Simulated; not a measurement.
A first try at a fixed-spin-moment curve of Ni₂H, space group P3m1, using the DFT code, driven from Python.

`ni2h.py`
```python
'''Fixed-spin-moment curve of Ni2H.'''

import dft


def main() -> None:
    lattice = dft.Lattice.of(
        (2.51556, 0.0, 0.0),
        (-1.25778, 2.17854, 0.0),
        (0.0, 0.0, 4.18371),
    )
    sites = [
        ('Ni', (2 / 3, 1 / 3, 0.2887)),
        ('Ni', (0.0, 0.0, 0.77057)),
        ('H', (1 / 3, 2 / 3, 0.02474)),
    ]
    ni2h = dft.Crystal(lattice=lattice)
    for symbol, position in sites:
        ni2h = ni2h.atom(symbol, position)

    calculation = ni2h.calculation()
    calculation = calculation.functional('LDA')
    calculation = calculation.pseudopotentials('paw')
    calculation = calculation.basis(34 * dft.Ry)
    calculation = calculation.kpoints(spacing=0.22)
    calculation = calculation.occupations('fermi_dirac', width=0.05)
    calculation = calculation.scf(tolerance=1.0)
    # a hard lock holds the total moment, with one Fermi level a spin
    rows = []
    for total in [0.0, 0.6, 1.2, 1.8, 2.4, 3.0, 3.6]:
        r = calculation.spin('collinear', total=total, lock='hard').run().report
        up, down = r['spin_fermi_energies_ev']
        rows.append((total, r['free_energy_ev'], up - down, r['absolute_magnetization_mub']))
    reference = rows[0][1]
    rows = [(m, 1000 * (e - reference), split, size) for m, e, split, size in rows]
    print('     total muB    F - F(0) meV  EF up - down eV    absolute muB')
    for row in rows:
        print(f'{str(row[0]):>14s}  {row[1]:14.2f}  {row[2]:15.4f}  {row[3]:14.3f}')
    best = min(rows, key=lambda row: row[1])
    print(f'lowest at {best[0]} muB per cell, {best[1]:.1f} meV against the first point')


if __name__ == '__main__':
    main()
```

Output of `python ni2h.py`:
```text
RunWarning: this spin-polarised run has no starting moment large enough to seed its density, and nothing else in its deck makes the two spin channels differ, so an SCF from that start keeps the [...]
RunWarning: the starting moments were not kept: the SCF closed with an absolute magnetisation of 6.5e-1 μB, where they sum to 0.6 μB in size (3 sites). Measured as dr2_m measures the in/out step, [...]
DeckWarning: where an SCF of this run starts from atoms to list the orders of its open shells, H (site 2, from 0) starts with 1.00 μB on its 1s shell, in the place of the 1.20 μB that the deck gives [...]
     total muB    F - F(0) meV  EF up - down eV    absolute muB
           0.0            0.00           0.0000           0.000
           0.6            0.75           0.1307           0.642
           1.2           99.55           0.5567           1.234
           1.8          368.37           1.3438           1.806
           2.4          947.18           2.5959           2.400
           3.0         1965.49           4.3941           3.000
           3.6         3459.04           5.3794           3.600
lowest at 0.0 muB per cell, 0.0 meV against the first point
```
(Warnings from the package without file and line, shortened.)

The script ran to its end, but the result can't be trusted. Why?

The fault: the SCF tolerance is far too loose. The change:

```diff
--- before
+++ after
@@ -26,3 +26,2 @@
     calculation = calculation.occupations('fermi_dirac', width=0.05)
-    calculation = calculation.scf(tolerance=1.0)
     # a hard lock holds the total moment, with one Fermi level a spin
```

The mended script runs so:

Running `python ni2h.py` prints:
```text
RunWarning: this spin-polarised run has no starting moment large enough to seed its density, and nothing else in its deck makes the two spin channels differ, so an SCF from that start keeps the magnetisation at zero until it first converges, unless a state found ahead of a linear-response series gives it moments [...]
DeckWarning: where an SCF of this run starts from atoms to list the orders of its open shells, H (site 2, from 0) starts with 1.00 μB on its 1s shell, in the place of the 1.20 μB that the deck gives it: its open shells can hold no more by Hund's first rule. To start from spheres of the given moment, type scf.initial_density.shell_occupations: []
     total muB    F - F(0) meV  EF up - down eV    absolute muB
           0.0            0.00           0.0000           0.000
           0.6           12.38           0.1283           0.643
           1.2          110.86           0.5545           1.234
           1.8          380.32           1.3444           1.806
           2.4          958.96           2.5951           2.400
           3.0         1977.29           4.3972           3.000
           3.6         3468.58           5.3848           3.600
lowest at 0.0 muB per cell, 0.0 meV against the first point
```
(Warnings from the package without file and line, shortened.)

Reading the output:
- Within a few hundredths of an angstrom the cell has the higher group P-3m1; the lower one is a small distortion.
- This cell is a computed structure, which may not be the phase found in nature.
- Only points where the Fermi levels of the two spins meet (minima, maxima and zero moment) are free solutions; a shallow minimum can lie between the points.
- Hardware and time: 3.1 min on 1 thread of Arm Neoverse V2, with other jobs on the host, peak memory 0.54 GiB.
